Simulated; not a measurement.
# Al2O3 (Corundum): a point defect seen from the nuclei (Br on an O site), part 2 of 4

How do the nuclei near a point defect see it? The defect is Br on an O site in Al2O3 (Corundum) (cell charge +1), first unrelaxed. The cell is a supercell built from a refined structure from the COD. Planned: a single point, then a relaxation, then a check of method with width, then r2SCAN.

DFT, PBE, plane-wave PAW, default files, scalar-relativistic, as far as a step names no other.

### 3 Ions relaxed

Changes to input.yaml since step 2:

```diff
@@ -61 +61,4 @@
     contact_densities: true
+relax:
+  f_tol: 0.03
+  max_steps: 40
```

On the command line:

```bash
> dft run input.yaml --threads 1 --pin off --max-ram 3072MiB --backend cpu --events-out ev --progress --plain --runs-dir out
```

Standard output:

```text
Warning: output.stress: scf.convergence.dr2_threshold = 1e-7 eV (the SCF's general default) is looser than the 4e-9 eV advised for a printed stress (1e-10 eV for each atom of the cell: 40). What an SCF threshold leaves in a stress goes as its square root, and in the free energy as the threshold itself, and one threshold admits the most on a small cell: of the crystals measured, under no hybrid functional and no lock of the moments, on runs that ended without the residual-converged pass, on stresses that held no estimate of that error, the worst erred by over 100 MPa in a component at 1e-7 eV an atom and by under 5 at 1e-10. Every solve of this run answers to scf.convergence.dr2_threshold, and the tensor of one is reported: a single SCF on the reported geometry and on this run's grids (its basis.xc_grid and basis.ecutrho_ratio typed), with scf.convergence.dr2_threshold at 4e-9 eV or tighter, prints it and tightens no other solve. Else set scf.convergence.dr2_threshold to 4e-9 eV or tighter. The threshold is an SCF's pass mark: one that does not reach it within its budget of iterations ends unconverged, or closes short of it on a stop that the run arms, and scf.convergence.dr2_threshold's page says what that costs each kind of run
Warning: RAYON_NUM_THREADS=1 ignored (pool sized by the plan → 1); use --threads N
[... 10 set-up lines as earlier in the session ...]
Crystal: 40 atoms, lattice volume = 340.072 Å³
Basis set: ecut = 420 eV, 6681 PW (Γ), exchange–correlation on 96×96×96 points (8 copies of the dense FFT grid, shifted against one another)
Bands: 136, of which v1, the nominal top of the filled ones, is band 96 counted from 1 (95 counted from 0)
[... 2 set-up lines as earlier in the session ...]
k-points: 10 of 27 (time reversal used)
[... 10 set-up lines as earlier in the session ...]
SCF iter   1: F=—  HF=-24490.907851 eV  |F-HF|=—  |Δ(HF+E_count)|=         —  Δρ=1.18e-2  dr2=5.18e-1  ethr=1.77e-3  ⟨swp⟩=7.4  Hψ=6820  notcnv=0  defer=203
preconditioner: auto → Resta (q_TF=auto, 2.480 Å⁻¹)  ε∞=3.6  [insulator: Δε(μ)=6.482 eV  Ē_g=17.462 eV  σ=0.010 eV  W_gap=1.00  n_scr=86 (ndim 8)  ℏωp=27.9 eV  f_vac=0.000  D(μ)=0.00/eV (n_scr^D=0)  ε∞_Penn≈3.6]
SCF iter   2: F=—  HF=-24490.768727 eV  |F-HF|=—  |Δ(HF+E_count)|=   1.39e-1  Δρ=3.52e-3  dr2=4.47e-2  ethr=2.70e-4  ⟨swp⟩=3.0  Hψ=2343  notcnv=0  defer=334
SCF iter   3: F=—  HF=-24490.761232 eV  |F-HF|=—  |Δ(HF+E_count)|=   7.49e-3  Δρ=1.89e-3  dr2=1.36e-2  ethr=2.33e-5  ⟨swp⟩=3.0  Hψ=1938  notcnv=0  defer=334
SCF iter   4: F=—  HF=-24490.758207 eV  |F-HF|=—  |Δ(HF+E_count)|=   3.03e-3  Δρ=3.13e-4  dr2=3.03e-4  ethr=7.08e-6  ⟨swp⟩=3.0  Hψ=2117  notcnv=0  defer=334
SCF iter   5: F=—  HF=-24490.758211 eV  |F-HF|=—  |Δ(HF+E_count)|=   4.57e-6  Δρ=2.08e-4  dr2=9.90e-5  ethr=1.58e-7  ⟨swp⟩=2.0  Hψ=2530  notcnv=0  defer=334
SCF iter   6: F=-24490.758193 eV  HF=-24490.758192 eV  |F-HF|=2.98e-7  |Δ(HF+E_count)|=   1.88e-5  Δρ=3.83e-5  dr2=3.75e-6  ethr=1.17e-8  ⟨swp⟩=3.0  Hψ=5129  notcnv=0
SCF 1 converged in 6 iterations: F = -24490.758193 eV  dr2 = 3.75e-6
relax step   1: F+E_penalty+E_count = -24490.75819266 eV  Δ(F+E_penalty+E_count) = +0.000e0 eV  max|allowed force component| = 1.218e1 eV/Å  Δτ_max = 0.0000 Å  (6 SCF iters, dr2 threshold 2.25e-5 eV, accepted)
Initial density: handed on by an earlier stage of this run
Initial wavefunctions: those handed on with the density
iter 1 solved again at ethr=9.08e-5 eV; its pass at ethr=3.10e-3 eV (dr2=1.74e-1 eV) is discarded
SCF iter   1: F=—  HF=-24496.603303 eV  |F-HF|=—  |Δ(HF+E_count)|=         —  Δρ=9.41e-3  dr2=1.76e-1  ethr=9.08e-5  ⟨swp⟩=2.2  Hψ=6256  notcnv=0  defer=325
preconditioner: auto → Resta (q_TF=auto, 2.480 Å⁻¹)  ε∞=3.6  [insulator: Δε(μ)=6.331 eV  Ē_g=17.456 eV  σ=0.010 eV  W_gap=1.00  n_scr=86 (ndim 8)  ℏωp=27.9 eV  f_vac=0.000  D(μ)=0.00/eV (n_scr^D=0)  ε∞_Penn≈3.6]
SCF iter   2: F=—  HF=-24496.577004 eV  |F-HF|=—  |Δ(HF+E_count)|=   2.63e-2  Δρ=4.79e-3  dr2=4.95e-2  ethr=9.08e-5  ⟨swp⟩=2.3  Hψ=1910  notcnv=0  defer=325
SCF iter   3: F=—  HF=-24496.572645 eV  |F-HF|=—  |Δ(HF+E_count)|=   4.36e-3  Δρ=1.77e-3  dr2=7.53e-3  ethr=2.58e-5  ⟨swp⟩=2.0  Hψ=1918  notcnv=0  defer=327
SCF iter   4: F=—  HF=-24496.571226 eV  |F-HF|=—  |Δ(HF+E_count)|=   1.42e-3  Δρ=3.15e-4  dr2=4.03e-4  ethr=3.92e-6  ⟨swp⟩=2.3  Hψ=2175  notcnv=0  defer=327
SCF iter   5: F=—  HF=-24496.571201 eV  |F-HF|=—  |Δ(HF+E_count)|=   2.41e-5  Δρ=1.83e-4  dr2=7.98e-5  ethr=5.21e-8  ⟨swp⟩=3.4  Hψ=5179  notcnv=0
SCF iter   6: F=-24496.571183 eV  HF=-24496.571184 eV  |F-HF|=9.49e-7  |Δ(HF+E_count)|=   1.75e-5  Δρ=4.10e-5  dr2=4.30e-6  ethr=4.16e-8  ⟨swp⟩=4.0  Hψ=4030  notcnv=0
SCF 2 converged in 6 iterations: F = -24496.571183 eV  dr2 = 4.30e-6
relax step   2: F+E_penalty+E_count = -24496.57118308 eV  Δ(F+E_penalty+E_count) = -5.813e0 eV  max|allowed force component| = 4.268e0 eV/Å  Δτ_max = 0.1948 Å  (6 SCF iters, dr2 threshold 1.00e-4 eV, accepted)
SCF iter   1: F=—  HF=-24497.948130 eV  |F-HF|=—  |Δ(HF+E_count)|=         —  Δρ=7.93e-3  dr2=1.56e-1  ethr=6.98e-4  ⟨swp⟩=5.0  Hψ=4188  notcnv=0  defer=320
preconditioner: auto → Resta (q_TF=auto, 2.480 Å⁻¹)  ε∞=3.6  [insulator: Δε(μ)=6.106 eV  Ē_g=17.452 eV  σ=0.010 eV  W_gap=1.00  n_scr=86 (ndim 8)  ℏωp=27.9 eV  f_vac=0.000  D(μ)=0.00/eV (n_scr^D=0)  ε∞_Penn≈3.6]
SCF iter   2: F=—  HF=-24497.915476 eV  |F-HF|=—  |Δ(HF+E_count)|=   3.27e-2  Δρ=3.99e-3  dr2=3.78e-2  ethr=8.12e-5  ⟨swp⟩=3.0  Hψ=2594  notcnv=0  defer=333
SCF iter   3: F=—  HF=-24497.909391 eV  |F-HF|=—  |Δ(HF+E_count)|=   6.08e-3  Δρ=1.48e-3  dr2=5.26e-3  ethr=1.97e-5  ⟨swp⟩=2.1  Hψ=1825  notcnv=0  defer=333
SCF iter   4: F=—  HF=-24497.908416 eV  |F-HF|=—  |Δ(HF+E_count)|=   9.75e-4  Δρ=2.97e-4  dr2=2.82e-4  ethr=2.74e-6  ⟨swp⟩=2.4  Hψ=2058  notcnv=0  defer=333
SCF iter   5: F=—  HF=-24497.908419 eV  |F-HF|=—  |Δ(HF+E_count)|=   2.92e-6  Δρ=1.33e-4  dr2=4.17e-5  ethr=5.21e-8  ⟨swp⟩=3.0  Hψ=4891  notcnv=0
SCF iter   6: F=-24497.908412 eV  HF=-24497.908412 eV  |F-HF|=2.56e-7  |Δ(HF+E_count)|=   7.09e-6  Δρ=3.41e-5  dr2=2.75e-6  ethr=2.17e-8  ⟨swp⟩=4.0  Hψ=3833  notcnv=0
SCF 3 converged in 6 iterations: F = -24497.908412 eV  dr2 = 2.75e-6
relax step   3: F+E_penalty+E_count = -24497.90841163 eV  Δ(F+E_penalty+E_count) = -1.337e0 eV  max|allowed force component| = 7.101e-1 eV/Å  Δτ_max = 0.1454 Å  (6 SCF iters, dr2 threshold 1.00e-4 eV, accepted)
SCF iter   1: F=—  HF=-24498.086690 eV  |F-HF|=—  |Δ(HF+E_count)|=         —  Δρ=5.09e-3  dr2=8.27e-2  ethr=3.19e-4  ⟨swp⟩=5.0  Hψ=3110  notcnv=0  defer=336
preconditioner: auto → Resta (q_TF=auto, 2.480 Å⁻¹)  ε∞=3.6  [insulator: Δε(μ)=6.008 eV  Ē_g=17.433 eV  σ=0.010 eV  W_gap=1.00  n_scr=86 (ndim 8)  ℏωp=27.9 eV  f_vac=0.000  D(μ)=0.00/eV (n_scr^D=0)  ε∞_Penn≈3.6]
SCF iter   2: F=—  HF=-24498.064582 eV  |F-HF|=—  |Δ(HF+E_count)|=   2.21e-2  Δρ=2.65e-3  dr2=2.15e-2  ethr=4.31e-5  ⟨swp⟩=2.0  Hψ=2327  notcnv=0  defer=336
SCF iter   3: F=—  HF=-24498.059017 eV  |F-HF|=—  |Δ(HF+E_count)|=   5.56e-3  Δρ=8.17e-4  dr2=1.63e-3  ethr=1.12e-5  ⟨swp⟩=3.0  Hψ=2078  notcnv=0  defer=336
SCF iter   4: F=—  HF=-24498.058678 eV  |F-HF|=—  |Δ(HF+E_count)|=   3.39e-4  Δρ=2.48e-4  dr2=1.48e-4  ethr=8.48e-7  ⟨swp⟩=2.1  Hψ=2018  notcnv=0  defer=336
SCF iter   5: F=-24498.058665 eV  HF=-24498.058674 eV  |F-HF|=8.79e-6  |Δ(HF+E_count)|=   4.34e-6  Δρ=7.65e-5  dr2=1.50e-5  ethr=1.64e-8  ⟨swp⟩=3.0  Hψ=5114  notcnv=0
SCF 4 converged in 5 iterations: F = -24498.058665 eV  dr2 = 1.50e-5
relax step   4: F+E_penalty+E_count = -24498.05866510 eV  Δ(F+E_penalty+E_count) = -1.503e-1 eV  max|allowed force component| = 1.284e-1 eV/Å  Δτ_max = 0.0621 Å  (5 SCF iters, dr2 threshold 3.15e-5 eV, accepted)
SCF iter   1: F=—  HF=-24498.068589 eV  |F-HF|=—  |Δ(HF+E_count)|=         —  Δρ=1.08e-3  dr2=5.61e-3  ethr=1.45e-5  ⟨swp⟩=4.2  Hψ=2788  notcnv=0  defer=333
preconditioner: auto → Resta (q_TF=auto, 2.480 Å⁻¹)  ε∞=3.6  [insulator: Δε(μ)=6.006 eV  Ē_g=17.425 eV  σ=0.010 eV  W_gap=1.00  n_scr=86 (ndim 8)  ℏωp=27.9 eV  f_vac=0.000  D(μ)=0.00/eV (n_scr^D=0)  ε∞_Penn≈3.6]
SCF iter   2: F=—  HF=-24498.066961 eV  |F-HF|=—  |Δ(HF+E_count)|=   1.63e-3  Δρ=5.40e-4  dr2=1.36e-3  ethr=2.92e-6  ⟨swp⟩=2.0  Hψ=2203  notcnv=0  defer=333
SCF iter   3: F=—  HF=-24498.066515 eV  |F-HF|=—  |Δ(HF+E_count)|=   4.45e-4  Δρ=1.75e-4  dr2=8.53e-5  ethr=7.09e-7  ⟨swp⟩=2.2  Hψ=1815  notcnv=0  defer=333
SCF iter   4: F=—  HF=-24498.066375 eV  |F-HF|=—  |Δ(HF+E_count)|=   1.40e-4  Δρ=6.09e-5  dr2=9.37e-6  ethr=4.44e-8  ⟨swp⟩=3.3  Hψ=2395  notcnv=0  defer=333
SCF iter   5: F=-24498.066374 eV  HF=-24498.066374 eV  |F-HF|=3.52e-8  |Δ(HF+E_count)|=   1.07e-6  Δρ=1.06e-5  dr2=3.47e-7  ethr=5.37e-10  ⟨swp⟩=3.2  Hψ=5119  notcnv=0
SCF 5 converged in 5 iterations: F = -24498.066374 eV  dr2 = 3.47e-7
relax step   5: F+E_penalty+E_count = -24498.06637404 eV  Δ(F+E_penalty+E_count) = -7.709e-3 eV  max|allowed force component| = 2.963e-2 eV/Å  Δτ_max = 0.0107 Å  (5 SCF iters, dr2 threshold 1.03e-6 eV, accepted)
iter 1 solved again at ethr=2.09e-10 eV; its pass at ethr=3.10e-3 eV (dr2=4.02e-7 eV) is discarded
SCF iter   1: F=—  HF=-24498.066911 eV  |F-HF|=—  |Δ(HF+E_count)|=         —  Δρ=1.24e-5  dr2=4.17e-7  ethr=2.09e-10  ⟨swp⟩=1.0  Hψ=3220  notcnv=0  defer=333
preconditioner: auto → Resta (q_TF=auto, 2.480 Å⁻¹)  ε∞=3.6  [insulator: Δε(μ)=6.000 eV  Ē_g=17.426 eV  σ=0.010 eV  W_gap=1.00  n_scr=86 (ndim 8)  ℏωp=27.9 eV  f_vac=0.000  D(μ)=0.00/eV (n_scr^D=0)  ε∞_Penn≈3.6]
SCF iter   2: F=—  HF=-24498.066374 eV  |F-HF|=—  |Δ(HF+E_count)|=   5.37e-4  Δρ=6.99e-6  dr2=1.42e-7  ethr=2.09e-10  ⟨swp⟩=2.0  Hψ=1987  notcnv=0  defer=333
SCF iter   3: F=-24498.066374 eV  HF=-24498.066374 eV  |F-HF|=7.66e-9  |Δ(HF+E_count)|=   2.44e-8  Δρ=3.69e-6  dr2=4.24e-8  ethr=5.21e-11  ⟨swp⟩=4.0  Hψ=4015  notcnv=0
SCF 6 converged in 3 iterations: F = -24498.066374 eV  dr2 = 4.24e-8
relax step   6: F+E_penalty+E_count = -24498.06637412 eV  Δ(F+E_penalty+E_count) = -7.217e-8 eV  max|allowed force component| = 2.969e-2 eV/Å  Δτ_max = 0.0000 Å  (3 SCF iters, accepted)
NSCF: frozen V_eff on 10 k-points
the band table was solved once a step of the walk had ended and its energy, with any forces and stress, was formed, with the checks that follow a solve (7825 applications of the Hamiltonian). They found nothing against the state; the energy, forces and stress were not computed again (output.eigenvalues in the input reference)
SCF converged after 3 iterations
Free energy (F): -24498.066374 eV
Harris-Foulkes:  -24498.066374 eV  (|F-HF|=7.66e-9)
Internal energy: -24498.066374 eV  (E = F + TS)
E sigma→0 (E₀):  -24498.066374 eV
Fermi energy:    11.592973 eV
--- Per-component energies (eV) ---
[... 15 lines left out ...]
--- Forces (eV/Å), atoms counted from 1 ---
  atom   1  Al     0.00239899     0.00349359     0.01222449
  atom   2  Al    -0.00477364    -0.00663855     0.00457086
  atom   3  Al     0.00828726     0.00056486    -0.02486122
  atom   4  Al    -0.00474805    -0.00859966     0.00898149
  atom   5  Al    -0.00477364     0.00663855    -0.00457086
  atom   6  Al     0.00239899    -0.00349359    -0.01222449
[... 34 lines left out ...]
  max |Σ_I F_I| component: 4.65e-5 eV/Å
--- Stress (GPa, compression-positive) ---
       22.198685       0.000000       0.000000
        0.000000      22.413889      -4.539311
        0.000000      -4.539331      20.855577
  P = ⅓ Tr σ = 21.8227 GPa (218.227 kbar)
--- PAW observables at the nuclei: V_zz in 10²¹ V/m², potentials from the cell's mean, atoms counted from 1 ---
  atom   1  Al V_zz =    +0.723119   η = 0.4877   by run symmetry: allowed   C_q = +2.5633 MHz
            electrostatic potential = -1232.248015 V   contact ρ = 10078.348545 e/Å³
  atom   2  Al V_zz =    -0.742859   η = 0.9726   by run symmetry: allowed   C_q = -2.6333 MHz
            electrostatic potential = -1232.578510 V   contact ρ = 10078.523785 e/Å³
  atom   3  Al V_zz =    -1.883054   η = 0.8527   by run symmetry: allowed   C_q = -6.6750 MHz
            electrostatic potential = -1232.309891 V   contact ρ = 10079.063926 e/Å³
  atom   4  Al V_zz =    +0.795021   η = 0.3525   by run symmetry: allowed   C_q = +2.8182 MHz
            electrostatic potential = -1232.413382 V   contact ρ = 10078.415036 e/Å³
  atom   5  Al V_zz =    -0.742859   η = 0.9726   by run symmetry: allowed   C_q = -2.6333 MHz
            electrostatic potential = -1232.578510 V   contact ρ = 10078.523785 e/Å³
  atom   6  Al V_zz =    +0.723119   η = 0.4877   by run symmetry: allowed   C_q = +2.5633 MHz
            electrostatic potential = -1232.248015 V   contact ρ = 10078.348545 e/Å³
  atom   7  Al V_zz =    -1.883054   η = 0.8527   by run symmetry: allowed   C_q = -6.6750 MHz
            electrostatic potential = -1232.309891 V   contact ρ = 10079.063926 e/Å³
  atom   8  Al V_zz =    +0.795021   η = 0.3525   by run symmetry: allowed   C_q = +2.8182 MHz
            electrostatic potential = -1232.413382 V   contact ρ = 10078.415036 e/Å³
  atom   9  Al V_zz =    -2.119760   η = 0.8204   by run symmetry: allowed   C_q = -7.5141 MHz
            electrostatic potential = -1232.694475 V   contact ρ = 10079.426173 e/Å³
  atom  10  Al V_zz =    +1.398415   η = 0.3209   by run symmetry: allowed   C_q = +4.9571 MHz
            electrostatic potential = -1232.431684 V   contact ρ = 10078.672395 e/Å³
  atom  11  Al V_zz =    +0.552480   η = 0.8971   by run symmetry: allowed   C_q = +1.9584 MHz
            electrostatic potential = -1232.549186 V   contact ρ = 10078.415656 e/Å³
  atom  12  Al V_zz =    +0.595156   η = 0.7670   by run symmetry: allowed   C_q = +2.1097 MHz
            electrostatic potential = -1232.328883 V   contact ρ = 10078.325600 e/Å³
  atom  13  Al V_zz =    +1.398415   η = 0.3209   by run symmetry: allowed   C_q = +4.9571 MHz
            electrostatic potential = -1232.431684 V   contact ρ = 10078.672395 e/Å³
  atom  14  Al V_zz =    -2.119760   η = 0.8204   by run symmetry: allowed   C_q = -7.5141 MHz
            electrostatic potential = -1232.694475 V   contact ρ = 10079.426173 e/Å³
  atom  15  Al V_zz =    +0.552480   η = 0.8971   by run symmetry: allowed   C_q = +1.9584 MHz
            electrostatic potential = -1232.549186 V   contact ρ = 10078.415656 e/Å³
  atom  16  Al V_zz =    +0.595156   η = 0.7670   by run symmetry: allowed   C_q = +2.1097 MHz
            electrostatic potential = -1232.328883 V   contact ρ = 10078.325600 e/Å³
  atom  17  Br V_zz =   -10.967695   η = 0.6629   by run symmetry: allowed   C_q = -68.3945 MHz
            electrostatic potential = -4911.891264 V   contact ρ = 293233.618837 e/Å³
  atom  18  O  V_zz =    -3.192785   η = 0.3268   by run symmetry: allowed   C_q = +1.9748 MHz
            electrostatic potential = -626.284129 V   contact ρ = 2154.155912 e/Å³
  atom  19  O  V_zz =    -3.664213   η = 0.5870   by run symmetry: allowed   C_q = +2.2664 MHz
            electrostatic potential = -626.279685 V   contact ρ = 2154.342834 e/Å³
  atom  20  O  V_zz =    -3.664213   η = 0.5870   by run symmetry: allowed   C_q = +2.2664 MHz
            electrostatic potential = -626.279685 V   contact ρ = 2154.342834 e/Å³
  atom  21  O  V_zz =    -3.884960   η = 0.9957   by run symmetry: allowed   C_q = +2.4029 MHz
            electrostatic potential = -626.239056 V   contact ρ = 2154.298259 e/Å³
  atom  22  O  V_zz =    -3.218397   η = 0.8563   by run symmetry: allowed   C_q = +1.9906 MHz
            electrostatic potential = -626.182142 V   contact ρ = 2154.103715 e/Å³
  atom  23  O  V_zz =    -5.117185   η = 0.1449   by run symmetry: allowed   C_q = +3.1651 MHz
            electrostatic potential = -626.190273 V   contact ρ = 2154.354867 e/Å³
  atom  24  O  V_zz =    -3.759348   η = 0.8427   by run symmetry: allowed   C_q = +2.3252 MHz
            electrostatic potential = -626.335541 V   contact ρ = 2154.602969 e/Å³
  atom  25  O  V_zz =    -5.117185   η = 0.1449   by run symmetry: allowed   C_q = +3.1651 MHz
            electrostatic potential = -626.190273 V   contact ρ = 2154.354867 e/Å³
  atom  26  O  V_zz =    -3.759348   η = 0.8427   by run symmetry: allowed   C_q = +2.3252 MHz
            electrostatic potential = -626.335541 V   contact ρ = 2154.602969 e/Å³
  atom  27  O  V_zz =    -3.218397   η = 0.8563   by run symmetry: allowed   C_q = +1.9906 MHz
            electrostatic potential = -626.182142 V   contact ρ = 2154.103715 e/Å³
  atom  28  O  V_zz =    -3.884960   η = 0.9957   by run symmetry: allowed   C_q = +2.4029 MHz
            electrostatic potential = -626.239056 V   contact ρ = 2154.298259 e/Å³
  atom  29  O  V_zz =    -3.508209   η = 0.8109   by run symmetry: allowed   C_q = +2.1699 MHz
            electrostatic potential = -626.212859 V   contact ρ = 2154.328511 e/Å³
  atom  30  O  V_zz =    -4.132765   η = 0.1650   by run symmetry: allowed   C_q = +2.5562 MHz
            electrostatic potential = -626.275701 V   contact ρ = 2154.121711 e/Å³
  atom  31  O  V_zz =    -3.558238   η = 0.7740   by run symmetry: allowed   C_q = +2.2008 MHz
            electrostatic potential = -626.338812 V   contact ρ = 2154.647213 e/Å³
  atom  32  O  V_zz =    -3.558238   η = 0.7740   by run symmetry: allowed   C_q = +2.2008 MHz
            electrostatic potential = -626.338812 V   contact ρ = 2154.647213 e/Å³
  atom  33  O  V_zz =    -5.690971   η = 0.1838   by run symmetry: allowed   C_q = +3.5200 MHz
            electrostatic potential = -626.212145 V   contact ρ = 2154.556449 e/Å³
  atom  34  O  V_zz =    +3.069013   η = 0.7354   by run symmetry: allowed   C_q = -1.8983 MHz
            electrostatic potential = -625.766523 V   contact ρ = 2154.180554 e/Å³
  atom  35  O  V_zz =    -3.528951   η = 0.5502   by run symmetry: allowed   C_q = +2.1827 MHz
            electrostatic potential = -626.220750 V   contact ρ = 2154.481063 e/Å³
  atom  36  O  V_zz =    -3.640911   η = 0.7367   by run symmetry: allowed   C_q = +2.2520 MHz
            electrostatic potential = -626.263923 V   contact ρ = 2154.165644 e/Å³
  atom  37  O  V_zz =    -3.528951   η = 0.5502   by run symmetry: allowed   C_q = +2.1827 MHz
            electrostatic potential = -626.220750 V   contact ρ = 2154.481063 e/Å³
  atom  38  O  V_zz =    -3.640911   η = 0.7367   by run symmetry: allowed   C_q = +2.2520 MHz
            electrostatic potential = -626.263923 V   contact ρ = 2154.165644 e/Å³
  atom  39  O  V_zz =    +3.069013   η = 0.7354   by run symmetry: allowed   C_q = -1.8983 MHz
            electrostatic potential = -625.766523 V   contact ρ = 2154.180554 e/Å³
  atom  40  O  V_zz =    -5.690971   η = 0.1838   by run symmetry: allowed   C_q = +3.5200 MHz
            electrostatic potential = -626.212145 V   contact ρ = 2154.556449 e/Å³
--- Band table (eV; the first three rows and the last of 10) ---
[... 4 lines left out ...]
--- Relaxed structure (6 steps of the walk, 6 accepted, 0 SCFs on fresh bases) ---
  F+E_penalty+E_count = -24498.06637412 eV   max|allowed force component| = 2.969e-2 eV/Å
  atoms:
[... 40 lines left out ...]
--- Löwdin populations: 40 sites ---
  site symbol       q [e]
[... 40 lines left out ...]
  spilling = 0.008167 (of n_electrons = 192.000000)
```

Wall time 5 min (1 thread of Arm Neoverse V2, shared host); peak memory 0.87 GiB.

Step by step:

```
step  energy change (eV)  largest force component (eV/Å)
   1              0.0000                          12.179
   2             -5.8130                           4.268
   3             -7.1502                           0.710
   4             -7.3005                           0.128
   5             -7.3082                           0.030
   6             -7.3082                           0.030
```

Largest displacement: 0.390 Å (atom 9 and its like, Al); mean 0.079 Å.

The run ends with gap on the mesh 6.00 eV, largest force 0.031 eV/Å, pressure 21.8 GPa.

What changed since step 2 (V_zz in 10²¹ V/m²; 10 of 22 rows, with the four largest changes of size):

```
site   atoms  V_zz, PBE  V_zz, PBE relaxed  η, PBE  η, PBE relaxed
  Br      17      -3.87             -10.97    0.13            0.66
 Al9   9, 14      -2.51              -2.12    0.29            0.82
 Al3    3, 7      -1.15              -1.88    0.54            0.85
 O24  24, 26      -3.91              -3.76    0.32            0.84
 O31  31, 32      -4.09              -3.56    0.68            0.77
 O35  35, 37      -3.98              -3.53    0.52            0.55
 O33  33, 40      -2.69              -5.69    0.72            0.18
 O21  21, 28      -4.26              -3.88    0.30            1.00
 O23  23, 25      -3.43              -5.12    0.71            0.14
 O18      18      -4.18              -3.19    0.49            0.33
```

Like atoms gathered into sites: 11 of 22, those nearest the defect, the farthest of each element and the two largest gradients.

```
site   atoms  distance from the defect (Å)  V_zz (10²¹ V/m²)     η     C_Q (MHz)
  Br      17                          0.00            -10.97  0.66  -68.4 (⁸¹Br)
 Al9   9, 14                          2.16             -2.12  0.82  -7.51 (²⁷Al)
 Al3    3, 7                          2.27             -1.88  0.85  -6.67 (²⁷Al)
 O33  33, 40                          2.69             -5.69  0.18    3.52 (¹⁷O)
 O24  24, 26                          2.69             -3.76  0.84    2.33 (¹⁷O)
 O31  31, 32                          2.70             -3.56  0.77    2.20 (¹⁷O)
 O23  23, 25                          2.76             -5.12  0.14    3.17 (¹⁷O)
 O35  35, 37                          2.81             -3.53  0.55    2.18 (¹⁷O)
 O21  21, 28                          2.91             -3.88  1.00    2.40 (¹⁷O)
 Al2    2, 5                          4.49             -0.74  0.97  -2.63 (²⁷Al)
 O30      30                          4.68             -4.13  0.17    2.56 (¹⁷O)
```

Direction of the V_zz axis (Cartesian unit vector):

```
site  atom      x      y      z
 Al1     1   0.22   0.24   0.95
 Al3     3   0.99  -0.12  -0.12
 Al4     4   0.34  -0.06   0.94
 Al9     9   0.14  -0.61   0.78
Al10    10   0.13   0.26   0.96
Al11    11  -0.40  -0.30   0.86
Al12    12  -0.21  -0.11   0.97
  Br    17   0.00   0.58   0.82
 O18    18   0.00   0.67   0.74
```

The sizes of the gradients above 0.15 moved by 16 % in the median, over a factor of two at the site that moves most (small gradients counted from 0.15; Br, -3.87 to -10.97), with a change of sign at O34, Al2.

(Part 2 of 4 ends here.)
